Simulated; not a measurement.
# Ta2SiOF2: from a guess to a relaxed structure, part 3 of 4

Aim: relax a trial structure of Ta2SiOF2 and see where it ends.

DFT PBE, scalar-relativistic, plane waves, PAW.

### Step 5. Coarse relaxation, continued

The end of the coarse run is made exact in the group found at a tolerance of 0.06 Å and reduced to its primitive cell.

Contents of input.yaml:

```yaml
crystal:
  lattice:
    - [3.6557309352, 0.0, 0.0]
    - [-1.8278654676, 3.1659558593, 0.0]
    - [0.0, 0.0, 6.4729426515]
  atoms:
    - { symbol: Ta, position: [0.6666666667, 0.3333333333, 0.7091155105] }
    - { symbol: Ta, position: [0.3333333333, 0.6666666667, 0.2908844895] }
    - { symbol: Si, position: [0.0, 0.0, 0.0] }
    - { symbol: O, position: [0.0, 0.0, 0.5] }
    - { symbol: F, position: [0.6666666667, 0.3333333333, 0.2836797802] }
    - { symbol: F, position: [0.3333333333, 0.6666666667, 0.7163202198] }
basis:
  ecutwfc: 420
kpoints:
  mp_grid: { grid: [6, 6, 4] }
hamiltonian:
  xc: pbe
scf:
  occupations: { method: gaussian, width: 0.1 }
  lower_state_search: "off"
output:
  forces: true
  stress: true
  eigenvalues: true
relax:
  adjacent_minimum: "off"
  f_tol: 0.04
  max_steps: 70
  cell: { stress_tol: 0.4 }
```

Command:

```bash
dft run input.yaml --threads 1 --pin off --max-ram 2560MiB --backend cpu --events-out ev --progress --plain --runs-dir out
```

Output:

```text
Warning: RAYON_NUM_THREADS=1 ignored (pool sized by the plan → 1); use --threads N
Engine: dft, x86_64-unknown-linux-gnu
Pseudopotentials: kind: paw
Pseudopotential: Ta, paw, valence charge 13, recommended cutoff 420 eV (normal), Ta.paw
Pseudopotential: Si, paw, valence charge 4, recommended cutoff 420 eV (normal), Si.paw
Pseudopotential: O, paw, valence charge 6, recommended cutoff 420 eV (normal), O.paw
Pseudopotential: F, paw, valence charge 7, recommended cutoff 420 eV (normal), F.paw
Functional definition: PBE
  parameter kappa = 0.804
  parameter beta = 0.06672455060314922
  exchange = pbe_x(kappa = kappa, mu = beta*pi^2/3)
  correlation = pbe_c(beta = beta)
Crystal: 6 atoms, lattice volume = 74.917 Å³
Basis set: ecut = 420 eV, 1461 PW (Γ), exchange–correlation on 50×50×90 points (8 copies of the dense FFT grid, shifted against one another)
Bands: 31, of which v1, the nominal top of the filled ones, is band 25 counted from 1 (24 counted from 0)
Symmetry: 12 space group operations
Space group: P-3m1 (ITA 164), of the structure as read, at distance tolerance 4.2e-5 Å
k-points: 24 of 144
Non-local potential: Ta, projectors of the file, l = 0: 3, l = 1: 2, l = 2: 2, l = 3: 1
Non-local potential: Si, projectors of the file, l = 0: 2, l = 1: 2, l = 2: 2
Non-local potential: O, projectors of the file, l = 0: 2, l = 1: 2, l = 2: 1
Non-local potential: F, projectors of the file, l = 0: 2, l = 1: 2, l = 2: 1
PAW form: soft (Blöchl's): semilocal exchange-correlation on the pseudo side does not see the compensation charge
PAW one-centre angular grid: Ta, 590 points (default); XC on 64 Gauss nodes
PAW one-centre angular grid: Si, 110 points (default); XC on 64 Gauss nodes
PAW one-centre angular grid: O, 110 points (default); XC on 64 Gauss nodes
PAW one-centre angular grid: F, 110 points (default); XC on 64 Gauss nodes
Initial density: superposition of atomic densities (neutral atoms: chi_scale 0, normalization atom), corrected by the library's trained network
Initial wavefunctions: pseudopotential atomic-orbital guess
Functional: x = pbe(κ = 0.804, μ = 0.2195149727645171), c = pbe(β = 0.06672455060314922)
SCF iter   1: F=—  HF=-22681.492609 eV  |F-HF|=—  |Δ(HF+E_count)|=         —  Δρ=1.01e-2  dr2=8.70e-2  ethr=1.77e-3  ⟨swp⟩=5.2  Hψ=3189  notcnv=0
preconditioner: auto → Kerker (q_TF=auto, 2.550 Å⁻¹)  [metal: Δε(μ)=0.021 eV  Ē_g=8.632 eV  σ=0.100 eV  W_gap=0.12  n_scr=22 (ndim 8)  ℏωp=23.5 eV  f_vac=0.000  D(μ)=6.49/eV (n_scr^D=80)]
SCF iter   2: F=—  HF=-22681.481862 eV  |F-HF|=—  |Δ(HF+E_count)|=   1.07e-2  Δρ=5.46e-3  dr2=3.47e-2  ethr=1.74e-4  ⟨swp⟩=1.0  Hψ=936  notcnv=0
SCF iter   3: F=—  HF=-22681.475598 eV  |F-HF|=—  |Δ(HF+E_count)|=   6.26e-3  Δρ=1.13e-3  dr2=2.35e-3  ethr=6.95e-5  ⟨swp⟩=2.0  Hψ=825  notcnv=0
SCF iter   4: F=—  HF=-22681.475177 eV  |F-HF|=—  |Δ(HF+E_count)|=   4.21e-4  Δρ=4.79e-4  dr2=3.61e-4  ethr=4.70e-6  ⟨swp⟩=2.1  Hψ=939  notcnv=0
SCF iter   5: F=—  HF=-22681.475143 eV  |F-HF|=—  |Δ(HF+E_count)|=   3.44e-5  Δρ=1.29e-4  dr2=1.24e-5  ethr=7.22e-7  ⟨swp⟩=2.0  Hψ=990  notcnv=0
SCF iter   6: F=—  HF=-22681.475616 eV  |F-HF|=—  |Δ(HF+E_count)|=   4.73e-4  Δρ=6.92e-5  dr2=1.97e-6  ethr=2.48e-8  ⟨swp⟩=2.0  Hψ=1289  notcnv=0
SCF iter   7: F=—  HF=-22681.475616 eV  |F-HF|=—  |Δ(HF+E_count)|=   3.02e-7  Δρ=1.13e-5  dr2=1.40e-7  ethr=3.95e-9  ⟨swp⟩=2.0  Hψ=1115  notcnv=0
SCF iter   8: F=-22681.475616 eV  HF=-22681.475616 eV  |F-HF|=1.64e-10  |Δ(HF+E_count)|=   5.40e-9  Δρ=2.63e-6  dr2=4.65e-9  ethr=2.00e-10  ⟨swp⟩=7.4  Hψ=2693  notcnv=0
SCF 1 converged in 8 iterations: F = -22681.475616 eV  dr2 = 4.65e-9
relax step   1: F+E_penalty+E_count = -22681.47561579 eV  Δ(F+E_penalty+E_count) = +0.000e0 eV  max|allowed force component| = 4.529e-2 eV/Å  Δτ_max = 0.0000 Å  P = +0.227 GPa  Ω = 74.917 Å³  (8 SCF iters, dr2 threshold 1.00e-7 eV, accepted)
Crystal: 6 atoms, lattice volume = 75.270 Å³
Initial density: handed on by an earlier stage of this run
Initial wavefunctions: those handed on with the density
iter 1 solved again at ethr=6.02e-6 eV; its pass at ethr=3.10e-3 eV (dr2=3.01e-3 eV) is discarded
SCF iter   1: F=—  HF=-22681.474764 eV  |F-HF|=—  |Δ(HF+E_count)|=         —  Δρ=2.53e-3  dr2=3.00e-3  ethr=6.02e-6  ⟨swp⟩=2.0  Hψ=3500  notcnv=0
preconditioner: auto → Kerker (q_TF=auto, 2.548 Å⁻¹)  [metal: Δε(μ)=0.037 eV  Ē_g=8.591 eV  σ=0.100 eV  W_gap=0.20  n_scr=22 (ndim 8)  ℏωp=23.4 eV  f_vac=0.000  D(μ)=6.23/eV (n_scr^D=68)]
SCF iter   2: F=—  HF=-22681.473986 eV  |F-HF|=—  |Δ(HF+E_count)|=   7.79e-4  Δρ=1.27e-3  dr2=1.04e-3  ethr=6.00e-6  ⟨swp⟩=2.0  Hψ=1004  notcnv=0
SCF iter   3: F=—  HF=-22681.473646 eV  |F-HF|=—  |Δ(HF+E_count)|=   3.40e-4  Δρ=2.52e-4  dr2=7.44e-5  ethr=2.08e-6  ⟨swp⟩=2.0  Hψ=1041  notcnv=0
SCF iter   4: F=—  HF=-22681.474126 eV  |F-HF|=—  |Δ(HF+E_count)|=   4.81e-4  Δρ=1.06e-4  dr2=8.40e-6  ethr=1.49e-7  ⟨swp⟩=2.1  Hψ=1087  notcnv=0
SCF iter   5: F=—  HF=-22681.474125 eV  |F-HF|=—  |Δ(HF+E_count)|=   1.05e-6  Δρ=2.83e-5  dr2=9.07e-7  ethr=1.68e-8  ⟨swp⟩=2.0  Hψ=1131  notcnv=0
SCF iter   6: F=-22681.474125 eV  HF=-22681.474125 eV  |F-HF|=1.90e-8  |Δ(HF+E_count)|=   2.52e-8  Δρ=7.04e-6  dr2=3.75e-8  ethr=2.56e-10  ⟨swp⟩=6.0  Hψ=3063  notcnv=0
SCF 2 converged in 6 iterations: F = -22681.474125 eV  dr2 = 3.75e-8
relax step   2: F+E_penalty+E_count = -22681.47412523 eV  Δ(F+E_penalty+E_count) = +1.491e-3 eV  max|allowed force component| = 4.670e-2 eV/Å  Δτ_max = 0.0142 Å  P = -0.425 GPa  Ω = 75.270 Å³  energy of the carried Pulay correction = -1.126e-3 eV  (6 SCF iters, dr2 threshold 1.28e-7 eV, rejected (line search))
Crystal: 6 atoms, lattice volume = 75.038 Å³
iter 1 solved again at ethr=1.77e-6 eV; its pass at ethr=3.10e-3 eV (dr2=8.84e-4 eV) is discarded
SCF iter   1: F=—  HF=-22681.475586 eV  |F-HF|=—  |Δ(HF+E_count)|=         —  Δρ=1.26e-3  dr2=8.72e-4  ethr=1.77e-6  ⟨swp⟩=2.0  Hψ=3466  notcnv=0
preconditioner: auto → Kerker (q_TF=auto, 2.550 Å⁻¹)  [metal: Δε(μ)=0.030 eV  Ē_g=8.590 eV  σ=0.100 eV  W_gap=0.16  n_scr=22 (ndim 8)  ℏωp=23.5 eV  f_vac=0.000  D(μ)=6.38/eV (n_scr^D=68)]
SCF iter   2: F=—  HF=-22681.475383 eV  |F-HF|=—  |Δ(HF+E_count)|=   2.04e-4  Δρ=6.35e-4  dr2=2.66e-4  ethr=1.74e-6  ⟨swp⟩=2.1  Hψ=1057  notcnv=0
SCF iter   3: F=—  HF=-22681.475301 eV  |F-HF|=—  |Δ(HF+E_count)|=   8.13e-5  Δρ=1.26e-4  dr2=1.31e-5  ethr=5.31e-7  ⟨swp⟩=2.0  Hψ=1063  notcnv=0
SCF iter   4: F=—  HF=-22681.475787 eV  |F-HF|=—  |Δ(HF+E_count)|=   4.86e-4  Δρ=5.94e-5  dr2=1.49e-6  ethr=2.62e-8  ⟨swp⟩=2.0  Hψ=1302  notcnv=0
SCF iter   5: F=—  HF=-22681.475788 eV  |F-HF|=—  |Δ(HF+E_count)|=   1.25e-6  Δρ=1.18e-5  dr2=1.05e-7  ethr=2.97e-9  ⟨swp⟩=2.0  Hψ=992  notcnv=0
SCF iter   6: F=—  HF=-22681.475788 eV  |F-HF|=—  |Δ(HF+E_count)|=   1.25e-8  Δρ=3.16e-6  dr2=7.78e-9  ethr=2.09e-10  ⟨swp⟩=2.3  Hψ=1034  notcnv=0
SCF iter   7: F=-22681.475788 eV  HF=-22681.475788 eV  |F-HF|=1.50e-9  |Δ(HF+E_count)|=  6.91e-10  Δρ=1.12e-6  dr2=1.85e-9  ethr=7.68e-12  ⟨swp⟩=5.0  Hψ=2467  notcnv=0
the search or the solves at the SCF's close seem to have found levels that the self-consistency loop had missed (the run counts 1). By its estimate they hold under 1e-12 electrons; where the run keeps them, the occupations were computed again with them
SCF 3 converged in 7 iterations: F = -22681.475788 eV  dr2 = 1.85e-9
relax step   3: F+E_penalty+E_count = -22681.47578815 eV  Δ(F+E_penalty+E_count) = -1.724e-4 eV  max|allowed force component| = 1.098e-2 eV/Å  Δτ_max = 0.0078 Å  P = +0.007 GPa  Ω = 75.038 Å³  energy of the carried Pulay correction = -3.854e-4 eV  (7 SCF iters, accepted)
Initial wavefunctions: pseudopotential atomic-orbital guess (no wavefunctions were taken with the density)
iter 1 solved again at ethr=2.52e-8 eV; its pass at ethr=3.10e-3 eV (dr2=1.26e-5 eV) is discarded
SCF iter   1: F=—  HF=-22681.475749 eV  |F-HF|=—  |Δ(HF+E_count)|=         —  Δρ=6.65e-5  dr2=1.51e-7  ethr=2.52e-8  ⟨swp⟩=3.2  Hψ=5393  notcnv=0
preconditioner: auto → Kerker (q_TF=auto, 2.550 Å⁻¹)  [metal: Δε(μ)=0.030 eV  Ē_g=8.592 eV  σ=0.100 eV  W_gap=0.17  n_scr=22 (ndim 8)  ℏωp=23.5 eV  f_vac=0.000  D(μ)=6.38/eV (n_scr^D=68)]
SCF iter   2: F=—  HF=-22681.476242 eV  |F-HF|=—  |Δ(HF+E_count)|=   4.93e-4  Δρ=3.48e-5  dr2=5.43e-8  ethr=3.02e-10  ⟨swp⟩=3.1  Hψ=1572  notcnv=0
SCF iter   3: F=—  HF=-22681.476244 eV  |F-HF|=—  |Δ(HF+E_count)|=   2.71e-6  Δρ=1.51e-5  dr2=5.90e-9  ethr=1.09e-10  ⟨swp⟩=2.0  Hψ=989  notcnv=0
iter 4 did not close the SCF: its close was put off for the readings that it lacked (scf_convergence_deferred on its scf_iter line)
SCF iter   4: F=-22681.476245 eV  HF=-22681.476245 eV  |F-HF|=1.24e-8  |Δ(HF+E_count)|=   6.75e-7  Δρ=2.15e-6  dr2=3.76e-10  ethr=1.18e-11  ⟨swp⟩=2.8  Hψ=1220  notcnv=0
iter 5 did not close the SCF: its close was put off for the readings that it lacked (scf_convergence_deferred on its scf_iter line)
SCF iter   5: F=-22681.476245 eV  HF=-22681.476245 eV  |F-HF|=1.82e-11  |Δ(HF+E_count)|=   1.25e-8  Δρ=3.01e-7  dr2=5.13e-11  ethr=1.00e-12  ⟨swp⟩=2.5  Hψ=1002  notcnv=0
SCF iter   6: F=-22681.476245 eV  HF=-22681.476245 eV  |F-HF|=3.64e-12  |Δ(HF+E_count)|=  3.64e-12  Δρ=6.46e-8  dr2=4.39e-12  ethr=1.00e-12  ⟨swp⟩=2.0  Hψ=1840  notcnv=0
SCF 4 converged in 6 iterations: F = -22681.476245 eV  dr2 = 4.39e-12
relax step   4: F+E_penalty+E_count = -22681.47624492 eV  Δ(F+E_penalty+E_count) = -4.568e-4 eV  max|allowed force component| = 1.102e-2 eV/Å  Δτ_max = 0.0000 Å  P = +0.018 GPa  Ω = 75.038 Å³  stress off target by 6.45e-2 GPa  SCF on the basis re-selected at this cell (its energy is not comparable with the rows above)  (6 SCF iters)
basis re-selected at this cell: Δ(F+E_penalty+E_count) = -4.568e-4 eV, ΔP = +0.011 GPa vs the last step (what re-selecting the basis moved, of the pressure what is left beyond the Pulay correction that the steps carried, after the strain that the cell walked since its last selection, with what the two solves' SCF thresholds leave and, on support functions, any second-order correction that the steps lacked; it is no measure of the basis error at this ecutwfc). This SCF's stress stands 6.45e-2 GPa from its target on what of the cell is left free (relax.cell.stress_tol is 4.00e-1 GPa) and its largest allowed force component is 1.10e-2 eV/Å (relax.f_tol is 4.00e-2 eV/Å): within both
SCF converged after 6 iterations
Free energy (F): -22681.476245 eV
Harris-Foulkes:  -22681.476245 eV  (|F-HF|=3.64e-12)
Internal energy: -22681.444321 eV  (E = F + TS)
E sigma→0 (E₀):  -22681.460283 eV
Entropy (-TS):   -0.031924 eV (-5.321 meV/atom)
Fermi energy:    14.810749 eV
--- Per-component energies (eV) ---
  E_band       = -310.878419
  E_kinetic    = 1358.984249
  E_local      = -3161.717978  (includes V_loc(G=0)·N_el)
  E_nonlocal   = 247.837927
  E_hartree    = 1194.190580
  E_xc         = -722.924485
  E_vxc        = -750.474782  (∫ρ·V_xc dr)
  E_paw        = -17863.482823  (= ΣΔE_a)
  E_vpaw       = -393.895794  (= ΣTr[D̂ρ^β])
  E_aug_tail   = 0.006830  (compensation charges beyond the density's cutoff)
  E_ewald      = -3734.338620
  E_smearing   = -0.031924  (= −TS)
  E_closure    = -0.000000  (closes the sum)
  Σ components = -22681.476245   (vs F -22681.476245, Δ=0.00e0)
--- Forces (eV/Å), atoms counted from 1 ---
  atom   1  Ta     0.00000000     0.00000000     0.01102357
  atom   2  Ta     0.00000000    -0.00000000    -0.01102357
  atom   3  Si     0.00000000    -0.00000000     0.00000000
  atom   4  O     -0.00000000     0.00000000     0.00000000
  atom   5  F      0.00000000     0.00000000     0.00562779
  atom   6  F     -0.00000000    -0.00000000    -0.00562779
  max |Σ_I F_I| component: 9.25e-18 eV/Å
--- Stress (GPa, compression-positive) ---
       -0.005127       0.000000       0.000000
        0.000000      -0.005127      -0.000000
       -0.000000      -0.000000       0.064523
  P = ⅓ Tr σ = 0.0181 GPa (0.181 kbar)
--- Band table (eV; the first three rows and the last of 24) ---
  k-point 0: bands = ["-55.2419", "-55.2353", "-21.8478", "-21.8478", "-21.8248", "-21.8248", "-21.4458", "-21.3068", "-13.2749", "-13.1924", "-4.9741", "4.0928", "4.0928", "4.2723", "4.2723", "4.7633", "5.9424", "7.3164", "8.3575", "9.5873", "9.5873", "13.7687", "13.7687", "13.7873", "13.8092", "14.7132", "14.7132", "15.9255", "16.8830", "16.9028", "16.9028"]
  k-point 1: bands = ["-55.2419", "-55.2354", "-21.8474", "-21.8474", "-21.8251", "-21.8251", "-21.4412", "-21.3117", "-13.2704", "-13.1956", "-4.9743", "4.0946", "4.0946", "4.2680", "4.2680", "4.6944", "5.8713", "7.2233", "8.9289", "9.5907", "9.5907", "12.8337", "13.7647", "13.7647", "14.0133", "14.9123", "14.9123", "15.6706", "16.6923", "16.6923", "17.6671"]
  k-point 2: bands = ["-55.2418", "-55.2355", "-21.8471", "-21.8471", "-21.8254", "-21.8254", "-21.4361", "-21.3171", "-13.2654", "-13.1993", "-4.9744", "4.0964", "4.0964", "4.2635", "4.2635", "4.6264", "5.8157", "7.1698", "9.5942", "9.5942", "9.6333", "11.8981", "13.7616", "13.7616", "14.1949", "15.2028", "15.2028", "15.5117", "16.3267", "16.3267", "17.7592"]
  k-point 23: bands = ["-55.2336", "-55.2336", "-22.0880", "-22.0880", "-21.9547", "-21.9053", "-21.3505", "-21.3505", "-12.7358", "-12.7358", "-4.9779", "4.0659", "4.0659", "4.8266", "5.2361", "5.2361", "5.3164", "7.8850", "9.1464", "9.4431", "9.4431", "11.1628", "12.4206", "12.4206", "14.8413", "15.6070", "15.6070", "15.8497", "15.8497", "16.3979", "17.3928"]
--- Relaxed structure (3 steps of the walk, 2 accepted, 1 SCFs on fresh bases) ---
  F+E_penalty+E_count = -22681.47624492 eV   max|allowed force component| = 1.102e-2 eV/Å   (the final SCF, on the basis selected at the relaxed cell)
  cell:  # Å, volume = 75.0376 Å³
    - [3.6559570261047027, -4.453722586218938e-34, -1.5309671390127598e-34]
    - [-1.8279785130523514, 3.1661516597508808, 1.8127797074731663e-19]
    - [-2.9572086332272753e-34, 3.706311650504534e-19, 6.482557374699438]
  atoms:
    - { symbol: Ta, position: [0.6666666666666665, 0.3333333333333332, 0.7085983763527766] }
    - { symbol: Ta, position: [0.3333333333333332, 0.6666666666666664, 0.29140162364722333] }
    - { symbol: Si, position: [3.0314008824586715e-36, -2.534687297696007e-36, -2.2333009490086307e-20] }
    - { symbol: O, position: [6.018531076210112e-36, -1.2037062152420224e-35, 0.5] }
    - { symbol: F, position: [0.6666666666666665, 0.3333333333333332, 0.2848786023405979] }
    - { symbol: F, position: [0.3333333333333332, 0.6666666666666664, 0.7151213976594022] }
```

It took 26 s on 1 thread of AMD EPYC (Zen 3), shared host; peak memory 0.41 GiB.

Step by step:

```
step  E - E(step 1) (eV/cell)  largest force component (eV/Å)  pressure (GPa)  volume (Å³)
   1                   0.0000                          0.0453            0.23        74.92
   2                   0.0015                          0.0467           -0.43        75.27
   3                  -0.0002                          0.0110            0.01        75.04
   4                  -0.0006                          0.0110            0.02        75.04
```

Step 1 is the start. Step 4 repeats the geometry before it on a plane-wave basis chosen anew for that cell, so its energy need not be comparable with the rows above. Step 2 was tried and not accepted.

|  | before | after | change |
| --- | --- | --- | --- |
| a (Å) | 3.656 | 3.656 | 0.0 % |
| b (Å) | 3.656 | 3.656 | 0.0 % |
| c (Å) | 6.473 | 6.483 | +0.1 % |
| volume (Å³/atom) | 12.49 | 12.51 | +0.2 % |
| shortest distance (Å) | 2.111 | 2.111 | 0.0 % |
| space group (0.01 Å) | P-3m1 | P-3m1 | same |

Forces and stress were held to the start's 12 operations: a distortion of lower symmetry was not tested.

### Step 6. Spin check on a coarse mesh

Contents of input.yaml:

```yaml
crystal:
  lattice:
    - [3.6559570261, 0.0, 0.0]
    - [-1.8279785131, 3.1661516598, 0.0]
    - [0.0, 0.0, 6.4825573747]
  atoms:
    - { symbol: Ta, position: [0.6666666667, 0.3333333333, 0.7085983764], spin: 1.0 }
    - { symbol: Ta, position: [0.3333333333, 0.6666666667, 0.2914016236], spin: 1.0 }
    - { symbol: Si, position: [0.0, 0.0, 0.0] }
    - { symbol: O, position: [0.0, 0.0, 0.5] }
    - { symbol: F, position: [0.6666666667, 0.3333333333, 0.2848786023] }
    - { symbol: F, position: [0.3333333333, 0.6666666667, 0.7151213977] }
basis:
  ecutwfc: 420
kpoints:
  mp_grid: { grid: [6, 6, 4] }
hamiltonian:
  xc: pbe
scf:
  occupations: { method: gaussian, width: 0.1 }
  lower_state_search: "off"
output:
  forces: true
  stress: true
  eigenvalues: true
  populations: true
magnetization:
  spin_polarized: true
```

Command:

```bash
dft run input.yaml --threads 1 --pin off --max-ram 2560MiB --backend cpu --events-out ev --progress --plain --runs-dir out
```

Output, shortened:

```text
[...]
SCF converged after 18 iterations
Magnetization: 0.4326 μB (25.2163 up, 24.7837 down)
Absolute magnetization: 0.4485 μB (∫|ρ↑−ρ↓|, with the PAW one-centre terms)
Spin contamination: 0.0014 ħ² per cell (⟨S²⟩ above its minimum at these occupations)
[...]
        0.000000       0.087313       0.000000
        0.000000       0.000000      -0.064335
  P = ⅓ Tr σ = 0.0368 GPa (0.368 kbar)
--- Band table (eV; the first three rows and the last of 48) ---
[...]
--- Löwdin populations: 6 sites ---
  site symbol       q [e]    m [muB]
     0     Ta     12.0013     0.2100
     1     Ta     12.0013     0.2100
     2     Si      4.3322    -0.0187
     3      O      6.7741     0.0109
     4      F      7.3321     0.0048
     5      F      7.3321     0.0048
  spilling = 0.004538 (of n_electrons = 50.000000)
```

It took 24 s on 1 thread of AMD EPYC (Zen 3), shared host; peak memory 0.43 GiB.

By site:

```tsv
atom	moment in the atom's sphere (μB)	Löwdin electrons
Ta1	0.09	12.00
Ta2	0.09	12.00
Si3	0.00	4.33
O4	0.01	6.77
F5	0.01	7.33
F6	0.01	7.33
```

The Löwdin counts miss 0.23 of the 50 electrons, which the atomic orbitals do not span, so they are no charges.

The same cell is solved with trial moments on Ta. The largest site moment that stays is 0.09 μB and the cell's total 0.43 μB. The workflow keeps spin only above 0.25 μB on a site, so the next run goes without spin, although a moment survived, so a magnetic state may lie a little lower.

[end of part 3 of 4]
